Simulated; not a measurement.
# C₄H₇F₃: a spread of methods and bases

How do the results and run time of C₄H₇F₃ respond when the settings are drawn wide?

Method: the settings change from run to run; program: unnamed code, Gaussian basis.

### 1 The relaxed structure

An earlier PBE0-D4 in a triple-zeta def2 set relaxation fixed the geometry.

SMILES `CC(F)(CF)CF`, 14 atoms, charge 0, spin multiplicity 1.

Atoms are counted from 1 here; the program's logs count them from 0.

Bond lengths: C1–C2 1.513 Å, C1–H8 1.091 Å, C1–H9 1.092 Å, C1–H10 1.089 Å, C2–F3 1.393 Å, C2–C4 1.514 Å, C2–C6 1.515 Å, C4–F5 1.378 Å, C4–H11 1.093 Å, C4–H12 1.094 Å, C6–F7 1.377 Å, C6–H13 1.095 Å, C6–H14 1.091 Å. Angles: C2–C1–H8 110.2°, C2–C1–H9 111.0°, C2–C1–H10 109.4°, H8–C1–H9 108.9°, H8–C1–H10 108.8°, H9–C1–H10 108.5°, C1–C2–F3 107.8°, C1–C2–C4 110.4°, C1–C2–C6 112.8°, F3–C2–C4 107.6°, F3–C2–C6 107.5°, C4–C2–C6 110.5°, C2–C4–F5 111.4°, C2–C4–H11 109.1°, C2–C4–H12 110.3°, F5–C4–H11 108.3°, F5–C4–H12 108.1°, H11–C4–H12 109.6° and more.

### 2 r2SCANh/def2-mTZVPP

Set apart from the defaults: charge +1, multiplicity 2, D3(BJ) dispersion, the search for lower states set to off.

in.yaml

```yaml
crystal:
  periodic: [false, false, false]
  atoms:
    - {symbol: C, position_ang: [-0.515930, -0.699274, 1.177326]}
    - {symbol: C, position_ang: [-0.200974, 0.286167, 0.073972]}
    - {symbol: F, position_ang: [-0.937050, 1.444640, 0.313768]}
    - {symbol: C, position_ang: [-0.638548, -0.265211, -1.266044]}
    - {symbol: F, position_ang: [-0.230995, 0.547870, -2.301838]}
    - {symbol: C, position_ang: [1.262461, 0.676338, 0.034726]}
    - {symbol: F, position_ang: [1.705832, 1.021389, 1.291850]}
    - {symbol: H, position_ang: [-1.575209, -0.961739, 1.157352]}
    - {symbol: H, position_ang: [0.076140, -1.610055, 1.068917]}
    - {symbol: H, position_ang: [-0.283940, -0.249329, 2.141602]}
    - {symbol: H, position_ang: [-1.729686, -0.328297, -1.287863]}
    - {symbol: H, position_ang: [-0.210225, -1.259467, -1.424948]}
    - {symbol: H, position_ang: [1.865601, -0.164474, -0.322432]}
    - {symbol: H, position_ang: [1.399623, 1.532240, -0.627684]}
basis:
  gaussian: {orbitals: def2-mTZVPP}
total_charge: 1
magnetization: {spin_polarized: true, initial_magnetization: 1}
hamiltonian: {xc: {name: r2SCANh}, dispersion: d3bj}
scf: {lower_state_search: off}
output: {forces: true}
```

Started as:

```console
$ dft run in.yaml --threads 4 --pin off --events-out ev --progress --plain --max-ram 11315MiB
```

What it wrote:

```text
Warning: the engine holds no damping parameters fitted to this dispersion correction and functional, so the run takes those fitted to r2scanh beside the three-body term, which d3bj leaves out (hamiltonian.dispersion, under Limitations)
Functional definition: r2SCANh
  name "r2SCANh"
  cite "Bursch, Neugebauer, Ehlert & Grimme, J. Chem. Phys. 156, 134105 (2022) doi:10.1063/5.0086040"
  cite "Furness, Kaplan, Ning, Perdew & Sun, J. Phys. Chem. Lett. 11, 8208 (2020) doi:10.1021/acs.jpclett.0c02405"
  cite "Furness, Kaplan, Ning, Perdew & Sun, J. Phys. Chem. Lett. 11, 9248 (2020) doi:10.1021/acs.jpclett.0c03077"
  parent r2scan
  parameter a = 0.1
  parameter k0 = 0.174
  parameter k1 = 0.065
  parameter a1 = 4.9479
  exchange = (1 - a)*r2scan_x(k0 = k0, k1 = k1, a1 = a1) + a*exact_x
  correlation = r2scan_c
these checks for a lower state are left out or cut short: stability, starts, cluster_reference, orbital_swaps, neighbouring_geometries, increment
1598 factors; their error is unknown
mean field evaluation 1: about -12388.8593 eV, gradient 5.1e1 eV
mean field evaluation 2: about -12378.5908 eV, gradient 7.1e1 eV
mean field evaluation 4: about -12399.4390 eV, gradient 7.8e0 eV
mean field evaluation 8: about -12399.8185 eV, gradient 1.0e0 eV
mean field evaluation 16: about -12399.8546 eV, gradient 5.3e-2 eV
mean field evaluation 32: about -12399.8547 eV, gradient 1.6e-5 eV
mean field -12399.85465885 eV, -455.6862537894 hartree, gradient 7.2e-6 eV, S^2 0.752787; 0 other end points of the search recorded, 0 dependent functions left out
the calculation of the forces begins
reference -12399.85466694 eV, -455.6862540866 hartree; 29, 28 occupied and 154, 155 virtual orbitals, 1598 factors
Total energy: -12399.93432175 eV, -455.6891813469 hartree
Atom 0 at    -0.515930    -0.699274     1.177326 Å, force     0.550210    -0.023316    -0.439350 eV/Å
Atom 1 at    -0.200974     0.286167     0.073972 Å, force    -3.239785     0.554711     3.406986 eV/Å
Atom 2 at    -0.937050     1.444640     0.313768 Å, force     0.841098    -0.817708    -0.438821 eV/Å
Atom 3 at    -0.638548    -0.265211    -1.266044 Å, force     0.598718    -0.280127    -3.083690 eV/Å
Atom 4 at    -0.230995     0.547870    -2.301838 Å, force    -0.286788    -0.481396     0.814481 eV/Å
Atom 5 at     1.262461     0.676338     0.034726 Å, force     3.266275     0.719912    -0.010414 eV/Å
Atom 6 at     1.705832     1.021389     1.291850 Å, force    -0.828559    -0.397258    -1.137702 eV/Å
Atom 7 at    -1.575209    -0.961739     1.157352 Å, force    -0.138597     0.079125     0.096101 eV/Å
Atom 8 at     0.076140    -1.610055     1.068917 Å, force    -0.027235     0.027841    -0.015414 eV/Å
Atom 9 at    -0.283940    -0.249329     2.141602 Å, force    -0.209002     0.043572     0.111796 eV/Å
Atom 10 at    -1.729686    -0.328297    -1.287863 Å, force    -0.149444     0.411766     0.384467 eV/Å
Atom 11 at    -0.210225    -1.259467    -1.424948 Å, force     0.274625     0.099030     0.202462 eV/Å
Atom 12 at     1.865601    -0.164474    -0.322432 Å, force    -0.246630    -0.229063     0.158482 eV/Å
Atom 13 at     1.399623     1.532240    -0.627684 Å, force    -0.404885     0.292912    -0.049385 eV/Å
Dipole moment:    -0.047944    -0.728947    -0.082492 e Å
Checks for a lower state left out: stability, starts, cluster_reference, orbital_swaps, neighbouring_geometries, increment
```

Wall time 8 s (4 threads of Arm Neoverse V2, shared host); peak memory 0.59 GiB.

Largest force 4.734 eV/Å, ⟨S²⟩ 0.753.

### 3 B3LYP/def2-mTZVP

Set apart from the defaults: charge -1, multiplicity 2, finite nuclei.

in.yaml, as its differences from that of step 2:

```diff
@@ -18,7 +18,6 @@
 basis:
-  gaussian: {orbitals: def2-mTZVPP}
-total_charge: 1
+  gaussian: {orbitals: def2-mTZVP, nuclear_model: gaussian}
+total_charge: -1
 magnetization: {spin_polarized: true, initial_magnetization: 1}
-hamiltonian: {xc: {name: r2SCANh}, dispersion: d3bj}
-scf: {lower_state_search: off}
+hamiltonian: {xc: {name: B3LYP}}
 output: {forces: true}
```

The command is unchanged.

What it wrote:

```text
Functional definition: B3LYP
  name "B3LYP"
  cite "Stephens, Devlin, Chabalowski & Frisch, J. Phys. Chem. 98, 11623 (1994) doi:10.1021/j100096a001"
  cite "Becke, Phys. Rev. A 38, 3098 (1988) doi:10.1103/PhysRevA.38.3098"
  cite "Lee, Yang & Parr, Phys. Rev. B 37, 785 (1988) doi:10.1103/PhysRevB.37.785"
  cite "Vosko, Wilk & Nusair, Can. J. Phys. 58, 1200 (1980) doi:10.1139/p80-159"
  parameter a0 = 0.2
  parameter ax = 0.72
  parameter ac = 0.81
  exchange = (1 - a0 - ax)*slater_x + ax*b88_x + a0*exact_x
  correlation = (1 - ac)*vwn_rpa_c + ac*lyp_c
1396 factors; integrals over basis functions are off by at most 1.1e-3 eV
mean field evaluation 1: about -12409.3137 eV, gradient 3.5e1 eV
mean field evaluation 2: about -12406.5683 eV, gradient 4.2e1 eV
mean field evaluation 4: about -12414.9876 eV, gradient 3.4e0 eV
mean field evaluation 8: about -12415.3272 eV, gradient 2.4e-1 eV
mean field evaluation 16: about -12415.3292 eV, gradient 6.6e-3 eV
mean field evaluation 32: about -12414.5659 eV, gradient 4.0e0 eV
mean field -12415.32915374 eV, -456.2549309876 hartree, gradient 1.7e-5 eV, S^2 0.750503; 6 other end points of the search recorded, 0 dependent functions left out
the calculation of the forces begins
reference -12415.32942883 eV, -456.2549410969 hartree; 30, 29 occupied and 124, 125 virtual orbitals, 1396 factors
Total energy: -12415.32942883 eV, -456.2549410969 hartree
Atom 0 at    -0.515930    -0.699274     1.177326 Å, force    -0.074907     0.402073     0.129798 eV/Å
Atom 1 at    -0.200974     0.286167     0.073972 Å, force     0.512772    -0.870178    -0.231263 eV/Å
Atom 2 at    -0.937050     1.444640     0.313768 Å, force    -0.776836     1.364345     0.276048 eV/Å
Atom 3 at    -0.638548    -0.265211    -1.266044 Å, force    -0.410474    -0.111117     0.774668 eV/Å
Atom 4 at    -0.230995     0.547870    -2.301838 Å, force     0.303494     0.694238    -0.976140 eV/Å
Atom 5 at     1.262461     0.676338     0.034726 Å, force    -0.555714    -0.025020    -0.689178 eV/Å
Atom 6 at     1.705832     1.021389     1.291850 Å, force     0.541461     0.361341     0.931395 eV/Å
Atom 7 at    -1.575209    -0.961739     1.157352 Å, force    -0.314155    -0.109955    -0.046929 eV/Å
Atom 8 at     0.076140    -1.610055     1.068917 Å, force     0.387741    -0.558594    -0.167632 eV/Å
Atom 9 at    -0.283940    -0.249329     2.141602 Å, force    -0.026112    -0.016225     0.117104 eV/Å
Atom 10 at    -1.729686    -0.328297    -1.287863 Å, force    -0.141811    -0.110250     0.038614 eV/Å
Atom 11 at    -0.210225    -1.259467    -1.424948 Å, force     0.299752    -0.644361    -0.005303 eV/Å
Atom 12 at     1.865601    -0.164474    -0.322432 Å, force     0.223872    -0.484978    -0.117827 eV/Å
Atom 13 at     1.399623     1.532240    -0.627684 Å, force     0.030919     0.108681    -0.033354 eV/Å
Dipole moment:    -0.089173     0.586496    -0.082562 e Å
```

Wall time 8.5 s (4 threads of Arm Neoverse V2, shared host); peak memory 0.56 GiB.

Largest force 1.594 eV/Å, ⟨S²⟩ 0.751.

### 4 PBE0/x2c-TZVPPall

This run has charge +1, multiplicity 2, restricted open-shell orbitals, atoms shaken by 0.08 Å, D4 dispersion, high accuracy.

in.yaml

```yaml
crystal:
  periodic: [false, false, false]
  atoms:
    - {symbol: C, position_ang: [-0.513979, -0.691197, 1.235597]}
    - {symbol: C, position_ang: [-0.295143, 0.228766, 0.166917]}
    - {symbol: F, position_ang: [-0.797992, 1.449046, 0.325357]}
    - {symbol: C, position_ang: [-0.650618, -0.190289, -1.363360]}
    - {symbol: F, position_ang: [-0.235890, 0.362173, -2.576853]}
    - {symbol: C, position_ang: [1.358932, 0.654731, 0.033091]}
    - {symbol: F, position_ang: [1.600978, 1.016739, 1.230797]}
    - {symbol: H, position_ang: [-1.775524, -1.038832, 1.274771]}
    - {symbol: H, position_ang: [0.113273, -1.440494, 1.173527]}
    - {symbol: H, position_ang: [-0.259078, -0.275949, 2.112847]}
    - {symbol: H, position_ang: [-1.702081, -0.284370, -1.235857]}
    - {symbol: H, position_ang: [-0.279343, -1.291602, -1.406972]}
    - {symbol: H, position_ang: [1.849419, -0.259920, -0.427524]}
    - {symbol: H, position_ang: [1.313410, 1.593500, -0.445629]}
basis:
  gaussian: {orbitals: x2c-TZVPPall}
total_charge: 1
magnetization: {spin_polarized: false, initial_magnetization: 1}
hamiltonian: {xc: {name: PBE0}, dispersion: d4}
accuracy: high
```

The command is unchanged.

What it wrote:

```text
Functional definition: PBE0
  name "PBE0"
  cite "Adamo & Barone, J. Chem. Phys. 110, 6158 (1999) doi:10.1063/1.478522"
  cite "Perdew, Burke & Ernzerhof, Phys. Rev. Lett. 77, 3865 (1996) doi:10.1103/PhysRevLett.77.3865"
  parent pbe
  parameter a = 0.25
  parameter kappa = 0.804
  parameter beta = 0.06672455060314922
  exchange = (1 - a)*pbe_x(kappa = kappa, mu = beta*pi^2/3) + a*exact_x
  correlation = pbe_c(beta = beta)
5696 factors; integrals over basis functions are off by at most 4.4e-8 eV
mean field evaluation 1: about -12391.7303 eV, gradient 7.0e1 eV
mean field evaluation 2: about -12391.7940 eV, gradient 7.0e1 eV
mean field evaluation 4: about -12400.8323 eV, gradient 1.1e1 eV
mean field evaluation 8: about -12401.0543 eV, gradient 9.8e-1 eV
mean field evaluation 16: about -12401.0564 eV, gradient 6.0e-4 eV
mean field -12401.05636076 eV, -455.7304155202 hartree, gradient 4.2e-8 eV, S^2 0.750000; 0 other end points of the search recorded, 0 dependent functions left out
reference -12401.05636366 eV, -455.7304156265 hartree; 29, 28 occupied and 286, 287 virtual orbitals, 5696 factors
Total energy: -12401.25262515 eV, -455.7376281032 hartree
Relativity: scalar
```

It took 36 s on 4 threads of Arm Neoverse V2, shared host; peak memory 3.7 GiB.

### 5 CAM-B3LYP/aug-cc-pVTZ

Set apart from the defaults: atoms shaken by 0.08 Å, D4 dispersion, the search for lower states set to full.

in.yaml

```yaml
crystal:
  periodic: [false, false, false]
  atoms:
    - {symbol: C, position_ang: [-0.471818, -0.679894, 1.114729]}
    - {symbol: C, position_ang: [-0.312521, 0.229368, 0.162600]}
    - {symbol: F, position_ang: [-0.879260, 1.456384, 0.411051]}
    - {symbol: C, position_ang: [-0.725607, -0.138394, -1.242321]}
    - {symbol: F, position_ang: [-0.222420, 0.547520, -2.298204]}
    - {symbol: C, position_ang: [1.319757, 0.772212, -0.068266]}
    - {symbol: F, position_ang: [1.858537, 0.996128, 1.227470]}
    - {symbol: H, position_ang: [-1.615220, -0.918145, 1.138502]}
    - {symbol: H, position_ang: [0.084886, -1.531640, 0.904469]}
    - {symbol: H, position_ang: [-0.215436, -0.282706, 2.056798]}
    - {symbol: H, position_ang: [-1.783483, -0.278269, -1.294721]}
    - {symbol: H, position_ang: [-0.235598, -1.279141, -1.436941]}
    - {symbol: H, position_ang: [1.979822, -0.234250, -0.272944]}
    - {symbol: H, position_ang: [1.309272, 1.489663, -0.758041]}
basis:
  gaussian: {orbitals: aug-cc-pVTZ}
hamiltonian: {xc: {name: CAM-B3LYP}, dispersion: d4}
scf: {lower_state_search: full}
```

The command is unchanged.

What it wrote:

```text
Functional definition: CAM-B3LYP
  name "CAM-B3LYP"
  cite "Yanai, Tew & Handy, Chem. Phys. Lett. 393, 51 (2004) doi:10.1016/j.cplett.2004.06.011"
  cite "Iikura, Tsuneda, Yanai & Hirao, J. Chem. Phys. 115, 3540 (2001) doi:10.1063/1.1383587"
  cite "Becke, Phys. Rev. A 38, 3098 (1988) doi:10.1103/PhysRevA.38.3098"
  cite "Lee, Yang & Parr, Phys. Rev. B 37, 785 (1988) doi:10.1103/PhysRevB.37.785"
  cite "Vosko, Wilk & Nusair, Can. J. Phys. 58, 1200 (1980) doi:10.1139/p80-159"
  parameter alpha = 0.19
  parameter beta = 0.46
  parameter omega = 0.33/bohr
  parameter ac = 0.81
  # Exact exchange under (alpha + beta erf(omega r))/r, Becke's under what is left of 1/r.
  exchange = (1 - alpha - beta)*b88_x + beta*b88_x_sr(omega) + alpha*exact_x + beta*exact_x_lr(omega)
  correlation = (1 - ac)*vwn5_c + ac*lyp_c
1854 factors; their error is unknown
704 factors; integrals over basis functions are off by at most 2.9e-5 eV
mean field evaluation 1: about -12404.4819 eV, gradient 5.8e1 eV
mean field evaluation 2: about -12406.3892 eV, gradient 5.0e1 eV
mean field evaluation 4: about -12410.9773 eV, gradient 2.8e0 eV
mean field evaluation 8: about -12410.9901 eV, gradient 3.6e-2 eV
mean field evaluation 16: about -12410.9509 eV, gradient 9.9e-5 eV
mean field -12410.95093642 eV, -456.0940344688 hartree, gradient 8.0e-5 eV, S^2 0.000000; 0 other end points of the search recorded, 0 dependent functions left out
reference -12410.95109490 eV, -456.0940402929 hartree; 29, 29 occupied and 454, 454 virtual orbitals, 1854 factors
Total energy: -12411.17413990 eV, -456.1022370453 hartree
```

It took 13 s on 4 threads of Arm Neoverse V2, shared host; peak memory 2.3 GiB.

### 6 HF/def2-TZVP

This run has charge -1, multiplicity 2, restricted open-shell orbitals, a grid of angular degree 47.

in.yaml

```yaml
crystal:
  periodic: [false, false, false]
  atoms:
    - {symbol: C, position_ang: [-0.515930, -0.699274, 1.177326]}
    - {symbol: C, position_ang: [-0.200974, 0.286167, 0.073972]}
    - {symbol: F, position_ang: [-0.937050, 1.444640, 0.313768]}
    - {symbol: C, position_ang: [-0.638548, -0.265211, -1.266044]}
    - {symbol: F, position_ang: [-0.230995, 0.547870, -2.301838]}
    - {symbol: C, position_ang: [1.262461, 0.676338, 0.034726]}
    - {symbol: F, position_ang: [1.705832, 1.021389, 1.291850]}
    - {symbol: H, position_ang: [-1.575209, -0.961739, 1.157352]}
    - {symbol: H, position_ang: [0.076140, -1.610055, 1.068917]}
    - {symbol: H, position_ang: [-0.283940, -0.249329, 2.141602]}
    - {symbol: H, position_ang: [-1.729686, -0.328297, -1.287863]}
    - {symbol: H, position_ang: [-0.210225, -1.259467, -1.424948]}
    - {symbol: H, position_ang: [1.865601, -0.164474, -0.322432]}
    - {symbol: H, position_ang: [1.399623, 1.532240, -0.627684]}
basis:
  gaussian: {orbitals: def2-TZVP, final_grid: {core_spheres: 20, valence_spheres: 16, degree: 47}}
total_charge: -1
magnetization: {spin_polarized: false, initial_magnetization: 1}
hamiltonian: {xc: {name: HF}}
output: {forces: true}
```

Launched as before.

What it wrote:

```text
Functional definition: HF
  name "HF"
  cite "Fock, Z. Phys. 61, 126 (1930) doi:10.1007/BF01340294"
  parent pbe
  exchange = exact_x
  correlation = 0
1831 factors; their error is unknown
mean field evaluation 1: about -12347.2803 eV, gradient 3.7e1 eV
mean field evaluation 2: about -12350.9447 eV, gradient 1.6e1 eV
mean field evaluation 4: about -12351.7429 eV, gradient 1.5e0 eV
mean field evaluation 8: about -12351.8075 eV, gradient 1.2e-1 eV
mean field evaluation 16: about -12351.9854 eV, gradient 6.0e-5 eV
mean field evaluation 32: about -12351.0789 eV, gradient 4.1e0 eV
mean field evaluation 64: about -12350.7694 eV, gradient 1.6e0 eV
mean field evaluation 96: about -12350.3245 eV, gradient 6.1e0 eV
mean field evaluation 128: about -12350.4979 eV, gradient 1.2e1 eV
mean field -12351.98544258 eV, -453.9270925385 hartree, gradient 1.4e-5 eV, S^2 0.750000; 0 other end points of the search recorded, 0 dependent functions left out
the calculation of the forces begins
reference -12351.98544258 eV, -453.9270925385 hartree; 30, 29 occupied and 229, 230 virtual orbitals, 1831 factors
Total energy: -12351.98544258 eV, -453.9270925385 hartree
Atom 0 at    -0.515930    -0.699274     1.177326 Å, force    -0.183395     0.237005     0.374527 eV/Å
Atom 1 at    -0.200974     0.286167     0.073972 Å, force     0.050139    -0.012006    -0.134629 eV/Å
Atom 2 at    -0.937050     1.444640     0.313768 Å, force     0.020473     0.188332     0.032628 eV/Å
Atom 3 at    -0.638548    -0.265211    -1.266044 Å, force    -0.228726    -0.050025     0.072354 eV/Å
Atom 4 at    -0.230995     0.547870    -2.301838 Å, force    -0.067697     0.109412     0.000219 eV/Å
Atom 5 at     1.262461     0.676338     0.034726 Å, force     0.122478     0.050880    -0.251792 eV/Å
Atom 6 at     1.705832     1.021389     1.291850 Å, force     0.038702     0.118241    -0.167282 eV/Å
Atom 7 at    -1.575209    -0.961739     1.157352 Å, force     0.157017    -0.074057    -0.072672 eV/Å
Atom 8 at     0.076140    -1.610055     1.068917 Å, force     0.066875    -0.137457    -0.242025 eV/Å
Atom 9 at    -0.283940    -0.249329     2.141602 Å, force    -0.075768    -0.101278    -0.153895 eV/Å
Atom 10 at    -1.729686    -0.328297    -1.287863 Å, force     0.289279    -0.029796    -0.031189 eV/Å
Atom 11 at    -0.210225    -1.259467    -1.424948 Å, force     0.075889    -0.108072     0.136888 eV/Å
Atom 12 at     1.865601    -0.164474    -0.322432 Å, force    -0.252202    -0.018572     0.136286 eV/Å
Atom 13 at     1.399623     1.532240    -0.627684 Å, force    -0.013063    -0.172609     0.300583 eV/Å
Dipole moment:    -0.268090     0.867658     0.025988 e Å
```

Run time: 14 s. Hardware: 4 threads of Arm Neoverse V2, shared host; peak memory 0.97 GiB.

Largest force 0.480 eV/Å.

### 7 PBE0-DH/aug-cc-pVDZ

Options: unrestricted orbitals, density fitting with cc-pVTZ-jkfit, high accuracy.

in.yaml, as its differences from that of step 6:

```diff
@@ -18,6 +18,6 @@
 basis:
-  gaussian: {orbitals: def2-TZVP, final_grid: {core_spheres: 20, valence_spheres: 16, degree: 47}}
-total_charge: -1
-magnetization: {spin_polarized: false, initial_magnetization: 1}
-hamiltonian: {xc: {name: HF}}
+  gaussian: {orbitals: aug-cc-pVDZ, fitting: {mean_field: cc-pVTZ-jkfit}}
+magnetization: {spin_polarized: true, initial_magnetization: 0}
+hamiltonian: {xc: {name: PBE0-DH}}
+accuracy: high
 output: {forces: true}
```

Launched as before.

What it wrote:

```text
Functional definition: PBE0-DH
  name "PBE0-DH"
  cite "Brémond & Adamo, J. Chem. Phys. 135, 024106 (2011) doi:10.1063/1.3604569"
  cite "Perdew, Burke & Ernzerhof, Phys. Rev. Lett. 77, 3865 (1996) doi:10.1103/PhysRevLett.77.3865"
  parameter a = 1/2
  parameter c = 1/8
  exchange = (1 - a)*pbe_x + a*exact_x
  correlation = (1 - c)*pbe_c + c*(mp2_os + mp2_ss)
763 factors; integrals over basis functions are off by at most 2.1e-1 eV
mean field evaluation 1: about -12391.3650 eV, gradient 3.2e1 eV
mean field evaluation 2: about -12391.3622 eV, gradient 3.2e1 eV
mean field evaluation 4: about -12395.8244 eV, gradient 2.1e0 eV
mean field evaluation 8: about -12395.8435 eV, gradient 6.7e-2 eV
mean field evaluation 16: about -12395.8435 eV, gradient 4.0e-6 eV
mean field -12395.84349764 eV, -455.5388463338 hartree, gradient 8.7e-8 eV, S^2 0.000000; 0 other end points of the search recorded, 0 dependent functions left out
7 core orbitals not correlated: weight in the atoms' cores, before any rotation towards them, 1.000 or more for the frozen orbitals, at most 0.000 for the correlated occupied ones
reference -12395.84350321 eV, -455.5388465384 hartree; 22, 22 occupied and 195, 195 virtual orbitals, 763 factors
second order -39.50785619 eV of doubles, -0.00000000 eV of singles
the calculation of the forces begins
Total energy: -12400.78198523 eV, -455.7203324053 hartree
Atom 0 at    -0.515930    -0.699274     1.177326 Å, force    -0.003675     0.072535    -0.042044 eV/Å
Atom 1 at    -0.200974     0.286167     0.073972 Å, force     0.129112    -0.126370    -0.028258 eV/Å
Atom 2 at    -0.937050     1.444640     0.313768 Å, force    -0.057692     0.090744     0.011522 eV/Å
Atom 3 at    -0.638548    -0.265211    -1.266044 Å, force    -0.049114    -0.051929     0.208007 eV/Å
Atom 4 at    -0.230995     0.547870    -2.301838 Å, force     0.061064     0.099497    -0.111031 eV/Å
Atom 5 at     1.262461     0.676338     0.034726 Å, force    -0.155768    -0.040576    -0.171989 eV/Å
Atom 6 at     1.705832     1.021389     1.291850 Å, force     0.042001     0.031205     0.153234 eV/Å
Atom 7 at    -1.575209    -0.961739     1.157352 Å, force    -0.096704    -0.020547    -0.006226 eV/Å
Atom 8 at     0.076140    -1.610055     1.068917 Å, force     0.068602    -0.078727    -0.025930 eV/Å
Atom 9 at    -0.283940    -0.249329     2.141602 Å, force     0.022953     0.046899     0.080398 eV/Å
Atom 10 at    -1.729686    -0.328297    -1.287863 Å, force    -0.064340     0.018270    -0.023041 eV/Å
Atom 11 at    -0.210225    -1.259467    -1.424948 Å, force     0.046838    -0.053218    -0.027053 eV/Å
Atom 12 at     1.865601    -0.164474    -0.322432 Å, force     0.040883    -0.060422     0.003352 eV/Å
Atom 13 at     1.399623     1.532240    -0.627684 Å, force     0.015840     0.072639    -0.020941 eV/Å
Dipole moment:    -0.041019    -0.633078    -0.066075 e Å
```

It took 49 s on 4 threads of Arm Neoverse V2, shared host; peak memory 1.1 GiB.

Largest force 0.236 eV/Å, dipole 3.06 D, ⟨S²⟩ 0.000.

[end of part 1 of 2]
